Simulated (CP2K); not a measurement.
**C8H10O2 (1,2-dimethoxybenzene): a chain of runs**

Aim: a structure relaxation (AM1), then the harmonic vibrations of C8H10O2 (1,2-dimethoxybenzene). 

The results are computed with CP2K 2026.2.

6 further runs of the same task are left out: 4 that didn't finish, 2 set aside as unsound or not needed.

**Measured values to compare with.**

From CRC Handbook of Chemistry and Physics, for the gas at 298.15 K: heat of formation -53.4 kcal/mol.

How close the calculation comes is told below.

**1. The system as given**

C8H10O2 has 20 atoms, charge 0, and is taken as a singlet. As SMILES, `COc1ccccc1OC`. The shape is that of a GFN2-xTB optimisation. This is one conformer, not always the lowest. The run starts from this shape.

Some bond lengths: C1–O2 1.404 Å, O2–C3 1.363 Å, C3–C4 1.384 Å, C4–C5 1.390 Å, C5–C6 1.376 Å, C6–C7 1.389 Å, C3–C8 1.414 Å, C7–C8 1.384 Å, C8–O9 1.364 Å, O9–C10 1.404 Å, C1–H11 1.096 Å, C1–H12 1.096 Å, C1–H13 1.089 Å, C4–H14 1.078 Å, C5–H15 1.079 Å, C6–H16 1.079 Å. Some angles: C1–O2–C3 118.3°, O2–C3–C4 125.2°, O2–C3–C8 115.4°, C4–C3–C8 119.4°, C3–C4–C5 120.5°, C4–C5–C6 120.1°, C5–C6–C7 120.1°, C6–C7–C8 120.5°, C3–C8–C7 119.4°, C3–C8–O9 115.4°.

**2. A structure relaxation at AM1 (run 1)**

File gas.inp:

```
&GLOBAL
   PROJECT_NAME gas
   RUN_TYPE GEO_OPT
   PRINT_LEVEL LOW
&END GLOBAL
&FORCE_EVAL
   METHOD QUICKSTEP
   &DFT
      CHARGE 0
      MULTIPLICITY 1
      &QS
         METHOD AM1
         EPS_DEFAULT 1.0E-10
         &SE
            &COULOMB
               CUTOFF [angstrom] 50
               RC_RANGE [angstrom] 0
            &END COULOMB
            &EXCHANGE
               CUTOFF [angstrom] 50
               RC_RANGE [angstrom] 0
            &END EXCHANGE
         &END SE
      &END QS
      &POISSON
         PERIODIC NONE
         POISSON_SOLVER ANALYTIC
      &END POISSON
      &SCF
         SCF_GUESS ATOMIC
         EPS_SCF 1.0E-07
         MAX_SCF 100
         &DIAGONALIZATION
            ALGORITHM STANDARD
         &END DIAGONALIZATION
         &MIXING
            METHOD DIRECT_P_MIXING
            ALPHA 0.4
         &END MIXING
      &END SCF
      &PRINT
         &MOMENTS
            PERIODIC F
            REFERENCE COM
            MAX_MOMENT 1
         &END MOMENTS
         &MULLIKEN OFF
         &END MULLIKEN
         &HIRSHFELD OFF
         &END HIRSHFELD
      &END PRINT
   &END DFT
   &SUBSYS
      &CELL
         ABC [angstrom] 21.9 22.3 20
         PERIODIC NONE
      &END CELL
      &COORD
         C     12.111315     8.568045     9.100360
         O     12.244475     9.867535     9.616120
         C     11.183435    10.717185     9.509480
         C      9.964605    10.404285     8.934040
         C      8.947725    11.349555     8.877860
         C      9.146405    12.609385     9.395390
         C     10.363985    12.940065     9.977160
         C     11.386655    12.010435    10.042720
         O     12.615835    12.229955    10.591070
         C     12.878255    13.490045    11.153110
         H     11.312925     8.012125     9.604330
         H     11.919485     8.578675     8.021680
         H     13.064355     8.076845     9.290040
         H      9.789315     9.423065     8.522510
         H      8.003975    11.084995     8.425590
         H      8.361285    13.348825     9.355080
         H     10.500295    13.932055    10.377000
         H     13.896025    13.434895    11.536500
         H     12.194125    13.715455    11.978320
         H     12.818025    14.287875    10.404630
      &END COORD
   &END SUBSYS
&END FORCE_EVAL
&MOTION
   &GEO_OPT
      OPTIMIZER LBFGS
      MAX_ITER 100
      MAX_FORCE 1.0E-04
      RMS_FORCE 6.7E-05
   &END GEO_OPT
   &PRINT
      &TRAJECTORY
         &EACH
            GEO_OPT 1
         &END EACH
      &END TRAJECTORY
      &FORCES ON
         &EACH
            GEO_OPT 1
         &END EACH
      &END FORCES
      &RESTART OFF
      &END RESTART
      &RESTART_HISTORY OFF
      &END RESTART_HISTORY
   &END PRINT
&END MOTION
```

Command:

```console
$ OMP_NUM_THREADS=1 cp2k.psmp -i gas.inp > gas.out 2>&1
```

The log of the run:

```text
CP2K| version string:                                       CP2K version 2026.2
[...]
 GLOBAL| Method name                                                        CP2K
[...]
 GLOBAL| Run type                                                        GEO_OPT
[...]
                             - Atoms:                                         20
[...]
                             - Spherical basis functions:                     50
[...]
 Number of electrons:                                                         54
[...]
     1 P_Mix/Diag. 0.40E+00    0.0     0.80906855       -49.9973921429 -5.00E+01
[...]
  *** SCF run converged in    18 steps ***
[...]
 ENERGY| Total FORCE_EVAL ( QS ) energy [hartree]            -66.211994368606014
[...]
 OPT| Step number                                                              1
[...]
 OPT| Total energy [hartree]                                      -66.2173305917
[...]
 OPT| Step number                                                             26
[...]
 OPT| Total energy [hartree]                                      -66.2192662210
[...]
 OPT| Step number                                                             27
[...]
 OPT| Total energy [hartree]                                      -66.2192664780
[...]
 ***                    GEOMETRY OPTIMIZATION COMPLETED                      ***
[...]
    14 DIIS/Diag.  0.15E-07    0.0     0.00000003       -66.2192664780  0.00E+00
  *** SCF run converged in    14 steps ***
  Core-core repulsion energy [eV]:                           6630.42166552013714
  Core Hamiltonian energy [eV]:                             -2834.64442406660419
  Two-electron integral energy [eV]:                       -11195.39024057382267
  Electronic energy [eV]:                                   -8432.33954435351552
  Total energy [eV]:                                        -1801.91787883337770
  Atomic reference energy [eV]:                              1799.73260025096124
  Heat of formation [kcal/mol]:                               -50.39372526852482
[...]
 SE_DIPOLE| Moment [Debye]          0.92449827      -0.24942163       0.25267835
 SE_DIPOLE| Derivative [a.u.]       0.00000000       0.00000000       0.00000000
 ENERGY| Total FORCE_EVAL ( QS ) energy [hartree]            -66.219266478034143
[...]
```

Wall time 1.5 s (1 thread of Arm Neoverse V1, shared host).

The path in brief:

```csv
step,energy from the first frame kept (eV),largest force (eV/Å)
1,0.0000,0.9803
3,-0.0436,0.2215
5,-0.0490,0.1026
7,-0.0496,0.0385
9,-0.0499,0.0439
11,-0.0505,0.1112
13,-0.0510,0.0266
15,-0.0516,0.0640
17,-0.0521,0.0220
19,-0.0523,0.0298
21,-0.0525,0.0122
23,-0.0526,0.0270
25,-0.0527,0.0112
27,-0.0527,0.0037
28,-0.0527,0.0037
```

After the run. Some bond lengths: C1–O2 1.423 Å, O2–C3 1.381 Å, C3–C4 1.395 Å, C4–C5 1.398 Å, C5–C6 1.389 Å, C6–C7 1.398 Å, C3–C8 1.422 Å, C7–C8 1.395 Å, C8–O9 1.381 Å, O9–C10 1.423 Å, C1–H11 1.117 Å, C1–H12 1.117 Å, C1–H13 1.120 Å, C4–H14 1.099 Å, C5–H15 1.100 Å, C6–H16 1.100 Å. Some angles: C1–O2–C3 115.8°, O2–C3–C4 125.0°, O2–C3–C8 115.3°, C4–C3–C8 119.7°, C3–C4–C5 119.8°, C4–C5–C6 120.4°, C5–C6–C7 120.4°, C6–C7–C8 119.8°, C3–C8–C7 119.7°, C3–C8–O9 115.3°.

**3. The harmonic vibrations at AM1 (run 2)**

File run.inp:

```
&GLOBAL
 PROJECT run
 RUN_TYPE VIBRATIONAL_ANALYSIS
 PRINT_LEVEL LOW
&END
&FORCE_EVAL
 METHOD QUICKSTEP
 &DFT
  ! Quickstep
  &QS
   METHOD AM1
   EPS_DEFAULT 1.0E-10
   &SE
    &COULOMB
     CUTOFF [angstrom] 50
     RC_RANGE [angstrom] 0
    &END
    &EXCHANGE
     CUTOFF [angstrom] 50
     RC_RANGE [angstrom] 0
    &END
   &END
  &END
  ! isolated system
  &POISSON
   PERIODIC NONE
   POISSON_SOLVER ANALYTIC
  &END
  &SCF
   SCF_GUESS ATOMIC
   EPS_SCF 1.0E-08
   MAX_SCF 100
   &DIAGONALIZATION
    ALGORITHM STANDARD
   &END
   &MIXING
    METHOD DIRECT_P_MIXING
    ALPHA 0.4
   &END
  &END
  &PRINT
   &MOMENTS
    PERIODIC F
    REFERENCE COM
    MAX_MOMENT 1
   &END
   &MULLIKEN OFF
   &END
   &HIRSHFELD OFF
   &END
  &END
 &END
 ! structure
 &SUBSYS
  ! box in angstrom
  &CELL
   ABC 21.9 22.3 20
   PERIODIC NONE
  &END
  &COORD
   C     12.084733     8.534163     9.096108
   O     12.273552     9.836796     9.636032
   C     11.198228    10.695704     9.525744
   C      9.973096    10.372565     8.943036
   C      8.954877    11.328705     8.889718
   C      9.154904    12.599735     9.413163
   C     10.377030    12.939535    10.000337
   C     11.402938    11.996857    10.061808
   O     12.648456    12.217160    10.615299
   C     12.860595    13.509739    11.170517
   H     11.256435     8.002553     9.624733
   H     11.879662     8.585588     7.999120
   H     13.065298     8.030173     9.291281
   H      9.798904     9.371574     8.524468
   H      7.991942    11.065316     8.428821
   H      8.351415    13.349067     9.369083
   H     10.519466    13.949434    10.409412
   H     13.908058    13.452826    11.561923
   H     12.140036    13.708103    12.000880
   H     12.776586    14.297447    10.382728
  &END
 &END
&END
&VIBRATIONAL_ANALYSIS
 DX 0.01
 INTENSITIES T
 NPROC_REP 1
 ! extra output
 &PRINT
  &PROGRAM_RUN_INFO ON
  &END
 &END
&END
```

Command:

```console
$ OMP_NUM_THREADS=1 cp2k.psmp -i run.inp > run.out 2>&1
```

The log of the run:

```text
CP2K| version string:                                       CP2K version 2026.2
[...]
 GLOBAL| Method name                                                        CP2K
[...]
 GLOBAL| Run type                                           VIBRATIONAL_ANALYSIS
[...]
                             - Atoms:                                         20
[...]
                             - Spherical basis functions:                     50
[...]
  Dipole moment [Debye]
    X=    0.92265707 Y=   -0.25020966 Z=    0.25326535     Total=     0.98896122
 VIB| REPLICA Nr.    1- Energy and Forces for particle:   14  coordinate: Y + DY
[...]
 VIB|Frequency (cm^-1)  4.2392542966E+01    4.3750050776E+01    1.3516525585E+02
 VIB|IR int (KM/Mole)   1.6623683664E-03    1.5314710915E+01    6.9397760195E-04
[...]
 VIB|Frequency (cm^-1)  3.1472318200E+03    3.1472958307E+03    3.1863134691E+03
 VIB|IR int (KM/Mole)   1.8267347774E+00    8.3735489819E+00    1.5728155194E-01
[...]
 VIB|Frequency (cm^-1)  3.1904686572E+03    3.1951520998E+03    3.2029540987E+03
 VIB|IR int (KM/Mole)   1.3590131931E+01    8.4413832585E+01    4.3725130894E+01
[...]
```

Wall time 9 s (1 thread of Arm Neoverse V1, shared host).

**4. What came out**

| quantity | value |
| --- | --- |
| run 1, AM1: total energy at the end | -66.21927 Eh |
| run 1, AM1: dipole moment | 0.99 D |
| run 1, AM1: heat of formation | -50.4 kcal/mol |
| run 2, AM1: lowest harmonic wavenumber | 42 cm⁻¹ |
| run 2, AM1: highest harmonic wavenumber | 3203 cm⁻¹ |
| run 2, AM1: zero-point energy | 443.6 kJ/mol |

What this shows: The optimisation (run 1, AM1) took 27 steps. The measured heat of formation at 298 K is -53.4 kcal/mol (CRC Handbook of Chemistry and Physics); the method is off by +3.0 kcal/mol. All 54 modes (run 2, AM1) are real, so the shape is a minimum at this level.
